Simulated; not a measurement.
# LuBi: how the settings move a relaxation

Question: which choices in the input matter for LuBi?

Program: an electronic-structure code. Level of theory: reference: DFT, PBEsol, PAW with the program's default frozen-core files, scalar-relativistic; relaxation of cell and atoms. These are calculated values, not measurements.

## (1) Starting point

It takes space group Fm-3m (No. 225, cubic). Conventional cell: a = 6.204 Å, b = 6.204 Å, c = 6.204 Å, α = 90.00°, β = 90.00°, γ = 90.00°. Around Lu (site symmetry m-3m) lie 6 Bi at 3.10 Å. Bi (site symmetry m-3m) is surrounded by 6 Lu at 3.10 Å.

As a file:

```
CELL_PARAMETERS angstrom
0.00000 3.10197 3.10197
3.10197 0.00000 3.10197
3.10197 3.10197 0.00000
ATOMIC_POSITIONS crystal
Lu 0.50000 0.50000 0.50000
Bi 0.00000 0.00000 0.00000
```

## (2) Reference

The input, input.yaml:

```yaml
crystal:
  lattice:
    - [0.0, 3.1019669897, 3.1019669897]
    - [3.1019669897, 0.0, 3.1019669897]
    - [3.1019669897, 3.1019669897, 0.0]
  atoms:
    - { symbol: Lu, position: [0.5, 0.5, 0.5] }
    - { symbol: Bi, position: [0.0, 0.0, 0.0] }
kpoints:
  mp_grid: { grid: [12, 12, 12] }
scf:
  occupations: { method: fermi_dirac, width: 0.1 }
hamiltonian:
  xc: pbesol
  pseudopotentials: { kind: paw }
relax:
  f_tol: 0.002
  max_steps: 80
  cell: {}
output:
  forces: true
  stress: true
```

On the command line:

```console
dft run input.yaml --threads 1 --pin off --max-ram 3072MiB --backend cpu --events-out ev --progress --plain --runs-dir out
```

From the output:

```text
[...]
Basis set: ecut = 420 eV, 1211 PW (Γ), exchange–correlation on 60×60×60 points (8 copies of the dense FFT grid, shifted against one another)
[...]
k-points: 72 of 1728
[...]
SCF iter   1: F=—  HF=-26854.998769 eV  |F-HF|=—  |Δ(HF+E_count)|=         —  Δρ=2.08e-3  dr2=3.36e-3  ethr=1.77e-3  ⟨swp⟩=5.2  Hψ=8227  notcnv=0
preconditioner: auto → Kerker (q_TF=auto, 2.552 Å⁻¹)  [metal: Δε(μ)=0.152 eV  Ē_g=15.656 eV  σ=0.100 eV  W_gap=0.36  n_scr=14 (ndim 8)  ℏωp=29.6 eV  f_vac=0.000  D(μ)=0.28/eV (n_scr^D=0)]
SCF iter   2: F=—  HF=-26854.995383 eV  |F-HF|=—  |Δ(HF+E_count)|=   3.39e-3  Δρ=1.24e-3  dr2=1.43e-3  ethr=8.41e-6  ⟨swp⟩=2.9  Hψ=4226  notcnv=0
[...]
relax step   1: F+E_penalty+E_count = -26854.99514486 eV  Δ(F+E_penalty+E_count) = +0.000e0 eV  max|allowed force component| = 4.039e-28 eV/Å  Δτ_max = 0.0000 Å  P = -1.972 GPa  Ω = 59.695 Å³  (8 SCF iters, dr2 threshold 1.00e-7 eV, accepted)
[...]
Basis set: ecut = 420 eV, 1067 PW (Γ), exchange–correlation on 60×60×60 points (8 copies of the dense FFT grid, shifted against one another)
[...]
relax step   2: F+E_penalty+E_count = -26855.00316332 eV  Δ(F+E_penalty+E_count) = -8.018e-3 eV  max|allowed force component| = 5.417e-29 eV/Å  Δτ_max = 0.0000 Å  P = +1.434 GPa  Ω = 56.381 Å³  energy of the carried Pulay correction = +7.074e-4 eV  (8 SCF iter
[...]
Basis set: ecut = 420 eV, 1139 PW (Γ), exchange–correlation on 60×60×60 points (8 copies of the dense FFT grid, shifted against one another)
[...]
relax step   3: F+E_penalty+E_count = -26855.00846173 eV  Δ(F+E_penalty+E_count) = -5.298e-3 eV  max|allowed force component| = 2.393e-29 eV/Å  Δτ_max = 0.0000 Å  P = -0.077 GPa  Ω = 57.731 Å³  energy of the carried Pulay correction = +4.145e-4 eV  (7 SCF iter
[...]
relax step   4: F+E_penalty+E_count = -26855.00849408 eV  Δ(F+E_penalty+E_count) = -3.235e-5 eV  max|allowed force component| = 2.871e-28 eV/Å  Δτ_max = 0.0000 Å  P = -0.003 GPa  Ω = 57.661 Å³  energy of the carried Pulay correction = +4.295e-4 eV  (6 SCF iter
[...]
SCF iter   5: F=—  HF=-26855.008069 eV  |F-HF|=—  |Δ(HF+E_count)|=  9.06e-10  Δρ=8.46e-7  dr2=1.04e-10  ethr=7.04e-12  ⟨swp⟩=2.4  Hψ=3223  notcnv=0
SCF iter   6: F=-26855.008069 eV  HF=-26855.008069 eV  |F-HF|=7.28e-12  |Δ(HF+E_count)|=  8.37e-11  Δρ=2.90e-7  dr2=1.85e-11  ethr=1.00e-12  ⟨swp⟩=9.1  Hψ=13169  notcnv=0
[...]
relax step   5: F+E_penalty+E_count = -26855.00806906 eV  Δ(F+E_penalty+E_count) = +4.250e-4 eV  max|allowed force component| = 2.787e-28 eV/Å  Δτ_max = 0.0000 Å  P = -0.005 GPa  Ω = 57.661 Å³  stress off target by 4.78e-3 GPa  SCF on the basis re-selected at 
[...]
SCF converged after 6 iterations
Free energy (F): -26855.008069 eV
[...]
E sigma→0 (E₀):  -26855.003078 eV
[...]
Fermi energy:    13.122703 eV
[...]
  P = ⅓ Tr σ = -0.0048 GPa (-0.048 kbar)
--- Relaxed structure (4 steps of the walk, 4 accepted, 1 SCFs on fresh bases) ---
[...]
```

Run time: 29 s. Hardware: 1 thread of Arm Neoverse V1, shared host; peak memory 0.4 GiB.

## (3) Changing settings: ecutrho_ratio 12

input.yaml: that of step 2 with these lines changed.

```diff
@@ -22 +22,7 @@
   stress: true
+  write_density: true
+  write_potential: true
+  elf: true
+  volumetric_format: npy
+basis:
+  ecutrho_ratio: 12
```

On the command line:

```console
dft run input.yaml --threads 1 --pin off --max-ram 3072MiB --backend cpu --events-out ev --progress --plain --runs-dir out
```

Output (excerpt; [...] marks lines left out):

```text
[...]
Pseudopotentials: kind: paw
Pseudopotential: Lu, paw, valence charge 25, recommended cutoff 420 eV (normal), Lu.paw
Pseudopotential: Bi, paw, valence charge 15, recommended cutoff 420 eV (normal), Bi.paw
Functional definition: PBEsol
[...]
Crystal: 2 atoms, lattice volume = 59.695 Å³
Basis set: ecut = 420 eV, 1211 PW (Γ), exchange–correlation on 108×108×108 points (8 copies of the dense FFT grid, shifted against one another)
Bands: 24, of which v1, the nominal top of the filled ones, is band 20 counted from 1 (19 counted from 0)
Symmetry: 48 space group operations
Space group: Fm-3m (ITA 225), of the structure as read, at distance tolerance 3.9e-5 Å
k-points: 72 of 1728
[...]
SCF iter   1: F=—  HF=-26854.998759 eV  |F-HF|=—  |Δ(HF+E_count)|=         —  Δρ=2.09e-3  dr2=3.37e-3  ethr=1.77e-3  ⟨swp⟩=5.2  Hψ=8227  notcnv=0
[...]
relax step   1: F+E_penalty+E_count = -26854.99512724 eV  Δ(F+E_penalty+E_count) = +0.000e0 eV  max|allowed force component| = 2.914e-28 eV/Å  Δτ_max = 0.0000 Å  P = -1.972 GPa  Ω = 59.695 Å³  (8 SCF iters, dr2 threshold 1.00e-7 eV, accepted)
[...]
relax step   4: F+E_penalty+E_count = -26855.00847654 eV  Δ(F+E_penalty+E_count) = -3.236e-5 eV  max|allowed force component| = 1.198e-28 eV/Å  Δτ_max = 0.0000 Å  P = -0.003 GPa  Ω = 57.661 Å³  energy of the carried Pulay correction = +4.296e-4 eV  (6 SCF iters, dr2 threshold 1.47e-8 eV, accepted)
[...]
SCF converged after 6 iterations
Free energy (F): -26855.008051 eV
[...]
E sigma→0 (E₀):  -26855.003061 eV
Entropy (-TS):   -0.009982 eV (-4.991 meV/atom)
Fermi energy:    13.122701 eV
[...]
--- Forces (eV/Å), atoms counted from 1 ---
  atom   1  Lu     0.00000000    -0.00000000     0.00000000
  atom   2  Bi    -0.00000000     0.00000000     0.00000000
[...]
--- Stress (GPa, compression-positive) ---
       -0.004777      -0.000000      -0.000000
       -0.000000      -0.004777      -0.000000
       -0.000000      -0.000000      -0.004777
  P = ⅓ Tr σ = -0.0048 GPa (-0.048 kbar)
--- Band table (eV; the first three rows and the last of 72) ---
  k-point 0: bands = ["-43.6330", "-14.2984", "-14.2984", "-14.2984", "-9.0099", "-9.0099", "-8.9446", "-8.9446", "-8.9446", "1.3169", "7.5901", "7.5901", "7.5901", "7.5999", "7.6276", "7.6276", "7.6276", "14.0970", "14.0970", "14.0970", "14.2769", "14.2769", "14.2769", "15.1377"]
[...]
--- Relaxed structure (4 steps of the walk, 4 accepted, 1 SCFs on fresh bases) ---
  F+E_penalty+E_count = -26855.00805147 eV   max|allowed force component| = 1.538e-28 eV/Å   (the final SCF, on the basis selected at the relaxed cell)
  cell:  # Å, volume = 57.6609 Å³
    - [-1.605042190362111e-33, 3.066317623021069, 3.066317623021069]
    - [3.066317623021069, -1.2483661480594195e-33, 3.066317623021069]
    - [3.066317623021069, 3.066317623021069, -7.133520846053827e-34]
  atoms:
    - { symbol: Lu, position: [0.49999999999999994, 0.49999999999999994, 0.49999999999999994] }
    - { symbol: Bi, position: [3.93220055370501e-34, -1.2417475432801193e-34, -4.966990173101206e-34] }
```

Run time: 41 s. Hardware: 1 thread of Arm Neoverse V1, shared host; peak memory 0.55 GiB.

Changing the numerical grids leaves the energy as it was (0.0 meV/atom).

## (4) All runs together

```
                run     ending  energy change  pressure (GPa)  gap (eV)  force (eV/Å)  cycles               time
          reference  converged              0             0.0      0.00          0.00      35  29 s (other work)
1: ecutrho_ratio 12  converged   0.0 meV/atom             0.0      0.00          0.00      35               41 s
```

Times don't compare one to one where runs were asked for different outputs or read a saved state (see the inputs); cycles count all SCF loops of a run, searches for a lower state included, where those made up much of it.

Changing the numerical grids leaves the energy as it was (0.0 meV/atom).
